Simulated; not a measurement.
**LiBr+ (doublet): from Hartree-Fock to the top rungs at distance Br1–Li2 = 3.009 Å, cc-pVDZ**

How much of the correlation energy of LiBr+ (doublet) does each wave-function method recover here?

Method: cc-pVDZ, core rule «outside noble gas», up to 15 orbitals frozen; program: unnamed code, Gaussian basis.

To be run: UHF; CCSD(T) on ROHF; CCSD(T) on UHF; BCCD(T) on ROHF; CISD; CCSDT(Q) on ROHF; CCSDT(Q) on UHF; CASSCF and MRCISD+Q, 3 electrons in 3 orbitals; CASSCF and NEVPT2, 3 electrons in 3 orbitals; Full CI.

67 further runs of the same task are left out: 52 for a known fault of the program, 10 that didn't finish, 5 set aside as unsound or not needed.

**1. The system**

The geometry derives from a PBE0/def2-TZVP stationary point (not a proven minimum). One bond is set to the value named and the two fragments are kept rigid. No spin-orbit coupling is included. The filled d shell of Br may be among the frozen orbitals whatever the setting's name suggests; the logs give the count.

2 atoms, charge 1, spin multiplicity 2.

Atoms are counted from 1 here; the program's logs count them from 0.

Bond lengths: Br1–Li2 3.009 Å.

In the tables R marks a restricted open-shell determinant and U an unrestricted one; 'pair' is the active space of 3 electrons in 3 orbitals; energies count from the table's Hartree-Fock row.

**2. UHF**

in.yaml reads:

```yaml
crystal:
  periodic: [false, false, false]
  atoms:
    - {symbol: Br, position_ang: [0.000000, 0.000000, 0.000000]}
    - {symbol: Li, position_ang: [0.000000, 0.000000, 3.009000]}
basis:
  gaussian: {orbitals: cc-pVDZ}
total_charge: 1
magnetization: {spin_polarized: true, initial_magnetization: 1}
hamiltonian: {xc: hf}
output: {orbitals: {seedname: orbitals}}
```

Started as:

```bash
$ dft run in.yaml --threads 1 --pin off --events-out ev --progress --plain --max-ram 2393MiB
```

Log:

```text
Functional definition: HF
  name "HF"
  cite "Fock, Z. Phys. 61, 126 (1930) doi:10.1007/BF01340294"
  parent pbe
  exchange = exact_x
  correlation = 0
445 factors; integrals over basis functions are off by at most 3.6e-4 eV
mean field evaluation 1: about -70194.3943 eV, gradient 1.1e1 eV
mean field evaluation 2: about -70194.3965 eV, gradient 1.1e1 eV
mean field evaluation 4: about -70195.0651 eV, gradient 5.6e-1 eV
mean field evaluation 8: about -70195.0681 eV, gradient 3.2e-4 eV
mean field evaluation 16: about -70194.8771 eV, gradient 5.4e-1 eV
mean field evaluation 32: about -70195.0318 eV, gradient 3.1e0 eV
mean field -70195.06814611 eV, -2579.6211744435 hartree, gradient 1.7e-5 eV, S^2 0.756261; 4 other end points of the search recorded, 0 dependent functions left out
reference -70195.06814611 eV, -2579.6211744435 hartree; 19, 18 occupied and 22, 23 virtual orbitals, 445 factors
Total energy: -70195.06814611 eV, -2579.6211744435 hartree
```

It took 0.84 s on 1 thread of Arm Neoverse V1, shared host.

From the report: ⟨S²⟩ of the determinant 0.756 (pure doublet: 0.75).

**3. CCSD(T) on ROHF**

in.yaml reads:

```yaml
crystal:
  periodic: [false, false, false]
  atoms:
    - {symbol: Br, position_ang: [0.000000, 0.000000, 0.000000]}
    - {symbol: Li, position_ang: [0.000000, 0.000000, 3.009000]}
basis:
  gaussian: {orbitals: cc-pVDZ}
total_charge: 1
magnetization: {spin_polarized: false, initial_magnetization: 1}
correlation: {method: ccsd_t, electrons: outside_noble_gas}
output: {forces: true}
```

Launched as before.

Log, shortened:

```text
Functional definition: HF
  name "HF"
  cite "Fock, Z. Phys. 61, 126 (1930) doi:10.1007/BF01340294"
  parent pbe
[...]
445 factors; integrals over basis functions are off by at most 3.6e-4 eV
[...]
mean field -70194.97068829 eV, -2579.6175929347 hartree, gradient 3.1e-6 eV, S^2 0.750000; 9 other end points of the search recorded, 0 dependent functions left out
[...]
determinant -70194.97068829 eV, -2579.6175929347 hartree, with singles and doubles -70198.01489055 eV, -2579.7294653042 hartree
determinant -70194.44242991 eV, -2579.5981797973 hartree, with singles and doubles -70197.48744260 eV, -2579.7100819496 hartree
determinant -70194.97068829 eV, -2579.6175929347 hartree, with singles and doubles -70198.02167900 eV, -2579.7297147753 hartree
determinant -70194.44242991 eV, -2579.5981797973 hartree, with singles and doubles -70197.49250426 eV, -2579.7102679622 hartree
15 core orbitals not correlated: weight in the atoms' cores, before any rotation towards them, 1.000 or more for the frozen orbitals, at most 0.000 for the correlated occupied ones
reference -70194.97068829 eV, -2579.6175929347 hartree; 4, 3 occupied and 22, 23 virtual orbitals, 445 factors
second order -2.60666925 eV of doubles, -0.06609142 eV of singles
cycle   1  -3.05099066 eV  change    5.7e-8 eV  update   1.2e-6
[...]
cycle   4  -3.05099069 eV  change   -4.5e-8 eV  update   7.1e-8
perturbative correction -0.03327293 eV, -0.0012227575 hartree
[...]
Total energy: -70198.05495191 eV, -2579.7309375319 hartree
Atom 0 at     0.000000     0.000000     0.000000 Å, force    -0.000000    -0.000000     0.353212 eV/Å
Atom 1 at     0.000000     0.000000     3.009000 Å, force    -0.000000     0.000000    -0.353212 eV/Å
Dipole moment:    -0.000000     0.000000     2.414555 e Å
```

Run time: 3.1 s. Hardware: 1 thread of Arm Neoverse V1, shared host.

From the report: correlation -3.0843 eV; T1 0.012; largest double amplitude 0.05.

**4. CCSD(T) on UHF**

Edit in.yaml of step 3 so:

```diff
@@ -8,3 +8,3 @@
 total_charge: 1
-magnetization: {spin_polarized: false, initial_magnetization: 1}
+magnetization: {spin_polarized: true, initial_magnetization: 1}
 correlation: {method: ccsd_t, electrons: outside_noble_gas}
```

Same command.

Log, shortened:

```text
Functional definition: HF
  name "HF"
  cite "Fock, Z. Phys. 61, 126 (1930) doi:10.1007/BF01340294"
  parent pbe
[...]
445 factors; integrals over basis functions are off by at most 3.6e-4 eV
[...]
mean field -70195.06814611 eV, -2579.6211744435 hartree, gradient 1.1e-6 eV, S^2 0.756261; 9 other end points of the search recorded, 0 dependent functions left out
determinant -70195.06814611 eV, -2579.6211744435 hartree, with singles and doubles -70198.01956395 eV, -2579.7296370484 hartree
determinant -70194.53607280 eV, -2579.6016211100 hartree, with singles and doubles -70197.49105590 eV, -2579.7102147358 hartree
determinant -70195.06814611 eV, -2579.6211744435 hartree, with singles and doubles -70198.02588687 eV, -2579.7298694115 hartree
determinant -70194.53607280 eV, -2579.6016211100 hartree, with singles and doubles -70197.49663720 eV, -2579.7104198451 hartree
15 core orbitals not correlated: weight in the atoms' cores, before any rotation towards them, 1.000 or more for the frozen orbitals, at most 0.000 for the correlated occupied ones
reference -70195.06814611 eV, -2579.6211744435 hartree; 4, 3 occupied and 22, 23 virtual orbitals, 445 factors
second order -2.56271763 eV of doubles, -0.00000000 eV of singles
cycle   1  -2.95774073 eV  change    2.8e-8 eV  update   1.1e-6
[...]
cycle   4  -2.95774067 eV  change   -2.5e-8 eV  update   6.3e-8
perturbative correction -0.03151245 eV, -0.0011580610 hartree
[...]
Total energy: -70198.05739923 eV, -2579.7310274693 hartree
Atom 0 at     0.000000     0.000000     0.000000 Å, force    -0.000000    -0.000000     0.353223 eV/Å
Atom 1 at     0.000000     0.000000     3.009000 Å, force     0.000000     0.000000    -0.353223 eV/Å
Dipole moment:    -0.000000    -0.000000     2.414581 e Å
```

It took 2.7 s on 1 thread of Arm Neoverse V1, shared host.

From the report: ⟨S²⟩ of the determinant 0.756 (pure doublet: 0.75); correlation -2.9893 eV; T1 0.006; largest double amplitude 0.05.

**5. BCCD(T) on ROHF**

in.yaml reads:

```yaml
crystal:
  periodic: [false, false, false]
  atoms:
    - {symbol: Br, position_ang: [0.000000, 0.000000, 0.000000]}
    - {symbol: Li, position_ang: [0.000000, 0.000000, 3.009000]}
basis:
  gaussian: {orbitals: cc-pVDZ}
total_charge: 1
magnetization: {spin_polarized: false, initial_magnetization: 1}
correlation: {method: bccd_t, electrons: outside_noble_gas}
```

Same command.

Log, shortened:

```text
Functional definition: HF
  name "HF"
  cite "Fock, Z. Phys. 61, 126 (1930) doi:10.1007/BF01340294"
  parent pbe
[...]
445 factors; integrals over basis functions are off by at most 3.6e-4 eV
[...]
mean field -70194.97068829 eV, -2579.6175929347 hartree, gradient 3.1e-6 eV, S^2 0.750000; 9 other end points of the search recorded, 0 dependent functions left out
[...]
determinant -70194.97068829 eV, -2579.6175929347 hartree, with singles and doubles -70198.01489055 eV, -2579.7294653042 hartree
determinant -70194.44242991 eV, -2579.5981797973 hartree, with singles and doubles -70197.48744260 eV, -2579.7100819496 hartree
determinant -70194.97068829 eV, -2579.6175929347 hartree, with singles and doubles -70198.02167900 eV, -2579.7297147753 hartree
determinant -70194.44242991 eV, -2579.5981797973 hartree, with singles and doubles -70197.49250426 eV, -2579.7102679622 hartree
15 core orbitals not correlated: weight in the atoms' cores, before any rotation towards them, 1.000 or more for the frozen orbitals, at most 0.000 for the correlated occupied ones
reference -70194.97068829 eV, -2579.6175929347 hartree; 4, 3 occupied and 22, 23 virtual orbitals, 445 factors
second order -2.60666925 eV of doubles, -0.06609142 eV of singles
cycle   1  -3.05231705 eV  change   -1.3e-3 eV  update   1.1e-3
[...]
cycle   6  -3.05192729 eV  change   -1.5e-6 eV  update   5.8e-6
perturbative correction -0.03242760 eV, -0.0011916922 hartree
Total energy: -70198.05504318 eV, -2579.7309408861 hartree
```

It took 2.5 s on 1 thread of Arm Neoverse V1, shared host.

From the report: correlation -3.0844 eV; largest double amplitude 0.05.

**6. CISD**

Edit in.yaml of step 5 so:

```diff
@@ -9,2 +9,2 @@
 magnetization: {spin_polarized: false, initial_magnetization: 1}
-correlation: {method: bccd_t, electrons: outside_noble_gas}
+correlation: {active_space: {ras: {orbitals: [3, 1, 22], electrons: 7, max_holes: 2, max_particles: 2}, fixed_orbitals: true}}
```

Launched as before.

Log:

```text
Functional definition: HF
  name "HF"
  cite "Fock, Z. Phys. 61, 126 (1930) doi:10.1007/BF01340294"
  parent pbe
  exchange = exact_x
  correlation = 0
445 factors; integrals over basis functions are off by at most 3.6e-4 eV
mean field evaluation 1: about -70194.4089 eV, gradient 1.4e1 eV
mean field evaluation 2: about -70194.4107 eV, gradient 1.3e1 eV
mean field evaluation 4: about -70194.9694 eV, gradient 4.5e-1 eV
mean field evaluation 8: about -70194.9707 eV, gradient 3.4e-4 eV
mean field evaluation 16: about -70194.9707 eV, gradient 1.7e-6 eV
mean field evaluation 32: about -70194.4886 eV, gradient 3.8e-1 eV
mean field -70194.97068829 eV, -2579.6175929347 hartree, gradient 3.1e-6 eV, S^2 0.750000; 9 other end points of the search recorded, 0 dependent functions left out
reference -70194.97068829 eV, -2579.6175929347 hartree; 19, 18 occupied and 22, 23 virtual orbitals, 445 factors
state -70197.93033072 eV, -2579.7263577878 hartree
Total energy: -70197.93033072 eV, -2579.7263577878 hartree
```

Run time: 1.4 s. Hardware: 1 thread of Arm Neoverse V1, shared host.

From the report: 3,204 determinants.

**7. CCSDT(Q) on ROHF**

Edit in.yaml of step 6 so:

```diff
@@ -9,2 +9,2 @@
 magnetization: {spin_polarized: false, initial_magnetization: 1}
-correlation: {active_space: {ras: {orbitals: [3, 1, 22], electrons: 7, max_holes: 2, max_particles: 2}, fixed_orbitals: true}}
+correlation: {method: ccsdt_q, electrons: outside_noble_gas}
```

Same command.

Log, shortened:

```text
Functional definition: HF
  name "HF"
  cite "Fock, Z. Phys. 61, 126 (1930) doi:10.1007/BF01340294"
  parent pbe
[...]
742 factors; integrals over basis functions are off by at most 2.1e-7 eV
[...]
mean field -70194.97069085 eV, -2579.6175930287 hartree, gradient 1.2e-6 eV, S^2 0.750000; 9 other end points of the search recorded, 0 dependent functions left out
[...]
determinant -70194.97069085 eV, -2579.6175930287 hartree, with singles and doubles -70198.01489546 eV, -2579.7294654847 hartree
determinant -70194.44243200 eV, -2579.5981798739 hartree, with singles and doubles -70197.48744495 eV, -2579.7100820359 hartree
determinant -70194.97069085 eV, -2579.6175930287 hartree, with singles and doubles -70198.02168226 eV, -2579.7297148951 hartree
determinant -70194.44243200 eV, -2579.5981798739 hartree, with singles and doubles -70197.49250521 eV, -2579.7102679970 hartree
15 core orbitals not correlated: weight in the atoms' cores, before any rotation towards them, 1.000 or more for the frozen orbitals, at most 0.000 for the correlated occupied ones
reference -70194.97069085 eV, -2579.6175930287 hartree; 4, 3 occupied and 22, 23 virtual orbitals, 742 factors
second order -2.60666827 eV of doubles, -0.06609150 eV of singles
cycle   1  -2.97951141 eV  change   -3.1e-1 eV  update   3.5e-2
[...]
cycle  14  -3.09015562 eV  change    1.3e-7 eV  update   8.5e-7
perturbative correction -0.00398445 eV, -0.0001464259 hartree
Total energy: -70198.06483092 eV, -2579.7313005789 hartree
```

It took 7 s on 1 thread of Arm Neoverse V1, shared host.

From the report: correlation -3.0941 eV; T1 0.013; largest double amplitude 0.05.

(Part 1 of 2 ends here.)
